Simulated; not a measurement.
# AlAsH (quartet): one geometry, many settings, part 2 of 2

Gaussian basis; the settings change from run to run. Earlier steps stand in the parts before.

## Step 7: CASSCF(7,7)/cc-pVDZ

The input, in.yaml:

```yaml
crystal:
  periodic: [false, false, false]
  atoms:
    - {symbol: Al, position_ang: [0.000000, -0.117481, 1.805728]}
    - {symbol: As, position_ang: [0.000000, 0.024611, -0.684636]}
    - {symbol: H, position_ang: [0.000000, 1.315495, 2.552431]}
basis:
  gaussian: {orbitals: cc-pVDZ}
magnetization: {spin_polarized: false, initial_magnetization: 3}
correlation: {active_space: {window: {electrons: 7, orbitals: 7}}}
output: {forces: true}
```

On the command line:

```console
$ dft run in.yaml --threads 1 --pin off --events-out ev --progress --plain --max-ram 2393MiB
```

Output:

```text
Functional definition: HF
  name "HF"
  cite "Fock, Z. Phys. 61, 126 (1930) doi:10.1007/BF01340294"
  parent pbe
  exchange = exact_x
  correlation = 0
553 factors; integrals over basis functions are off by at most 1.0e-3 eV
mean field evaluation 1: about -67391.9265 eV, gradient 6.9e0 eV
mean field evaluation 2: about -67391.9275 eV, gradient 6.9e0 eV
mean field evaluation 4: about -67392.6557 eV, gradient 1.1e0 eV
mean field evaluation 8: about -67392.6876 eV, gradient 2.9e-3 eV
mean field evaluation 16: about -67392.5492 eV, gradient 1.7e0 eV
mean field -67392.68758266 eV, -2476.6355882583 hartree, gradient 5.1e-6 eV, S^2 3.750000; 2 other end points of the search recorded, 0 dependent functions left out
reference -67392.68758266 eV, -2476.6355882583 hartree; 25, 22 occupied and 25, 28 virtual orbitals, 553 factors
state -67393.44556388 eV, -2476.6634435545 hartree
the orbitals are reached from a further start. From the first start the search ends at -67393.40038444 eV, -2476.6617832406 hartree
the calculation of the forces begins
Total energy: -67393.44556388 eV, -2476.6634435545 hartree
Atom 0 at     0.000000    -0.117481     1.805728 Å, force    -0.000000     0.130346     0.246537 eV/Å
Atom 1 at     0.000000     0.024611    -0.684636 Å, force     0.000000    -0.009623    -0.222408 eV/Å
Atom 2 at     0.000000     1.315495     2.552431 Å, force     0.000000    -0.120722    -0.024129 eV/Å
Dipole moment:     0.000000    -0.142617     0.136404 e Å
```

It took 2.9 s on 1 thread of Intel Xeon 6975P-C, shared host.

From the report: 441 determinants; active occupations 1.99, 1.97, 1.00, 1.00, 1.00, 0.03, 0.02.

## Step 8: CCSD(T) on UHF/cc-pVDZ

The input, in.yaml:

```yaml
crystal:
  periodic: [false, false, false]
  atoms:
    - {symbol: Al, position_ang: [0.000000, -0.117481, 1.805728]}
    - {symbol: As, position_ang: [0.000000, 0.024611, -0.684636]}
    - {symbol: H, position_ang: [0.000000, 1.315495, 2.552431]}
basis:
  gaussian: {orbitals: cc-pVDZ}
magnetization: {spin_polarized: true, initial_magnetization: 3}
correlation: {method: ccsd_t, electrons: all}
```

Launched as before.

Output:

```text
Functional definition: HF
  name "HF"
  cite "Fock, Z. Phys. 61, 126 (1930) doi:10.1007/BF01340294"
  parent pbe
  exchange = exact_x
  correlation = 0
553 factors; integrals over basis functions are off by at most 1.0e-3 eV
mean field evaluation 1: about -67391.9623 eV, gradient 6.2e0 eV
mean field evaluation 2: about -67391.9639 eV, gradient 6.2e0 eV
mean field evaluation 4: about -67392.7814 eV, gradient 1.0e0 eV
mean field evaluation 8: about -67392.8381 eV, gradient 8.7e-3 eV
mean field evaluation 16: about -67392.7802 eV, gradient 1.0e0 eV
mean field evaluation 32: about -67389.2775 eV, gradient 6.4e-1 eV
mean field evaluation 64: about -67390.7325 eV, gradient 2.1e-2 eV
mean field evaluation 96: about -67390.9892 eV, gradient 1.6e0 eV
mean field -67392.83802933 eV, -2476.6411170718 hartree, gradient 2.6e-6 eV, S^2 3.770507; 5 other end points of the search recorded, 0 dependent functions left out
determinant -67392.83802933 eV, -2476.6411170718 hartree, with singles and doubles -67397.42946367 eV, -2476.8098491713 hartree
determinant -67391.07691627 eV, -2476.5763973602 hartree, with singles and doubles -67395.77408526 eV, -2476.7490151368 hartree
determinant -67390.79059287 eV, -2476.5658751696 hartree, with singles and doubles -67395.46486810 eV, -2476.7376516157 hartree
determinant -67390.73268021 eV, -2476.5637469185 hartree, with singles and doubles -67395.55337312 eV, -2476.7409041154 hartree
reference -67392.83802933 eV, -2476.6411170718 hartree; 25, 22 occupied and 25, 28 virtual orbitals, 553 factors
second order -3.83144578 eV of doubles, -0.00000000 eV of singles
cycle   1  -4.59124160 eV  change    1.9e-4 eV  update   1.8e-3
cycle   2  -4.59189994 eV  change   -6.6e-4 eV  update   1.5e-3
cycle   3  -4.59164252 eV  change    2.6e-4 eV  update   7.6e-4
cycle   4  -4.59167360 eV  change   -3.1e-5 eV  update   3.9e-4
cycle   5  -4.59213440 eV  change   -4.6e-4 eV  update   1.2e-4
cycle   6  -4.59219525 eV  change   -6.1e-5 eV  update   6.3e-5
cycle   7  -4.59213133 eV  change    6.4e-5 eV  update   3.5e-5
cycle   8  -4.59211743 eV  change    1.4e-5 eV  update   1.0e-5
perturbative correction -0.13877480 eV, -0.0050998800 hartree
Total energy: -67397.56892156 eV, -2476.8149741545 hartree
```

Run time: 10 s. Hardware: 1 thread of Intel Xeon 6975P-C, shared host; peak memory 0.3 GiB.

From the report: ⟨S²⟩ of the determinant 3.771 (pure quartet: 3.75); correlation -4.7309 eV; T1 0.010; largest double amplitude 0.03.

## Step 9: NEVPT2(3,4)/cc-pVDZ

Changes to in.yaml since step 8:

```diff
@@ -8,3 +8,3 @@
   gaussian: {orbitals: cc-pVDZ}
-magnetization: {spin_polarized: true, initial_magnetization: 3}
-correlation: {method: ccsd_t, electrons: all}
+magnetization: {spin_polarized: false, initial_magnetization: 3}
+correlation: {method: sc_nevpt2, electrons: outside_noble_gas, active_space: {window: {electrons: 3, orbitals: 4}, states: [{multiplicity: 4, weights: [0.5, 1, 0.5]}]}}
```

The command is unchanged.

Output:

```text
Functional definition: HF
  name "HF"
  cite "Fock, Z. Phys. 61, 126 (1930) doi:10.1007/BF01340294"
  parent pbe
  exchange = exact_x
  correlation = 0
953 factors; integrals over basis functions are off by at most 1.6e-7 eV
mean field evaluation 1: about -67391.9247 eV, gradient 6.9e0 eV
mean field evaluation 2: about -67391.9274 eV, gradient 6.9e0 eV
mean field evaluation 4: about -67392.6562 eV, gradient 1.1e0 eV
mean field evaluation 8: about -67392.6876 eV, gradient 2.9e-3 eV
mean field evaluation 16: about -67392.5489 eV, gradient 1.6e0 eV
mean field -67392.68762283 eV, -2476.6355897348 hartree, gradient 5.4e-6 eV, S^2 3.750000; 2 other end points of the search recorded, 0 dependent functions left out
reference -67392.68762283 eV, -2476.6355897348 hartree; 25, 22 occupied and 25, 28 virtual orbitals, 953 factors
state -67392.48335244 eV, -2476.6280829362 hartree
state -67390.36753498 eV, -2476.5503280790 hartree
state -67387.77600272 eV, -2476.4550910247 hartree
state -67392.48335244 eV, -2476.6280829362 hartree; corrected -67395.90956619 eV, -2476.7539939692 hartree
state -67390.36753498 eV, -2476.5503280790 hartree; corrected -67393.93693365 eV, -2476.6815010605 hartree
state -67387.77600272 eV, -2476.4550910247 hartree; corrected -67391.64483873 eV, -2476.5972681259 hartree
Total energy: -67393.85706806 eV, -2476.6785660540 hartree
```

It took 1.9 s on 1 thread of Intel Xeon 6975P-C, shared host.

From the report: 2 determinants; active occupations (of the averaged states) 1.00, 0.75, 0.75, 0.50.

## Step 10: NEVPT4(SD)(3,6)/STO-3G

The input, in.yaml:

```yaml
crystal:
  periodic: [false, false, false]
  atoms:
    - {symbol: Al, position_ang: [0.000000, -0.117481, 1.805728]}
    - {symbol: As, position_ang: [0.000000, 0.024611, -0.684636]}
    - {symbol: H, position_ang: [0.000000, 1.315495, 2.552431]}
basis:
  gaussian: {orbitals: STO-3G}
magnetization: {spin_polarized: false, initial_magnetization: 3}
correlation: {method: fic_nevpt4_sd, electrons: outside_noble_gas, active_space: {window: {electrons: 3, orbitals: 6}, states: [{multiplicity: 4, weights: [0.5, 1]}], root: 0}}
```

Same command.

Output:

```text
Functional definition: HF
  name "HF"
  cite "Fock, Z. Phys. 61, 126 (1930) doi:10.1007/BF01340294"
  parent pbe
  exchange = exact_x
  correlation = 0
369 factors; integrals over basis functions are off by at most 4.4e-8 eV
mean field evaluation 1: about -66634.3026 eV, gradient 9.7e0 eV
mean field evaluation 2: about -66634.3101 eV, gradient 9.6e0 eV
mean field evaluation 4: about -66635.1966 eV, gradient 1.1e0 eV
mean field evaluation 8: about -66635.2375 eV, gradient 1.3e-2 eV
mean field -66635.23745573 eV, -2448.7998095118 hartree, gradient 2.7e-6 eV, S^2 3.750000; 0 other end points of the search recorded, 0 dependent functions left out
reference -66635.23745573 eV, -2448.7998095118 hartree; 25, 22 occupied and 3, 6 virtual orbitals, 369 factors
state -66635.20423536 eV, -2448.7985886858 hartree
state -66631.33939966 eV, -2448.6565585937 hartree
state -66635.20423536 eV, -2448.7985886858 hartree; corrected -66636.33817334 eV, -2448.8402601380 hartree
state -66631.33939966 eV, -2448.6565585937 hartree; corrected -66632.81165223 eV, -2448.7106628776 hartree
Total energy: -66636.33817334 eV, -2448.8402601380 hartree
```

It took 0.54 s on 1 thread of Intel Xeon 6975P-C, shared host.

From the report: 12 determinants; active occupations (of the averaged states) 1.00, 1.00, 0.67, 0.33, 0.00, 0.00.

## Step 11: The runs in one table

Where basis and cores are those of an earlier UCCSDT(Q)/cc-pVDZ run (-67396.7907 eV), and the state is the same kind, the miss against it is given.

```
                                                     level         correlated  functions  energy (eV)  from UCCSDT(Q) (meV)    time
                                               CISD/STO-3G  outside noble gas         28  -66636.4128                        0.24 s
                                      BCCD on ROHF/cc-pVDZ  outside noble gas         50  -67396.6402                 150.5   3.3 s
BCCD(T)/STO-3G (beside a point charge, on r2SCAN orbitals)                all         28  -66636.7781                         1.9 s
                                       BCCD on ROHF/STO-3G            valence         28  -66636.4329                        0.75 s
                                        MP2 on UHF/cc-pVDZ  outside noble gas         50  -67395.8346                 956.1   2.5 s
                                       CASSCF(7,7)/cc-pVDZ                            50  -67393.4456                3345.1   2.9 s
                                    CCSD(T) on UHF/cc-pVDZ                all         50  -67397.5689                          10 s
              NEVPT2(3,4)/cc-pVDZ (mean of several states)  outside noble gas         50  -67393.8571                         1.9 s
        NEVPT4(SD)(3,6)/STO-3G (lowest root of an average)  outside noble gas         28  -66636.3382                        0.54 s
```

## Step 12: Results

The summary covers parts 1 to 2.

| quantity | value |
| --- | --- |
| runs | 9 |
| quickest | CISD/STO-3G, 0.24 s |
| slowest | CCSD(T) on UHF/cc-pVDZ, 10 s |

What this shows: Total energies in different bases, with other cores or another treatment of relativity can't be set against each other. CCSD(T) on UHF/cc-pVDZ took 42 times as long as CISD/STO-3G; the jobs differ in more than the method. Among the correlated runs with a miss given, it spans +150 to +956 meV. Hartree-Fock, CASSCF and CASCI lack dynamic correlation by design.
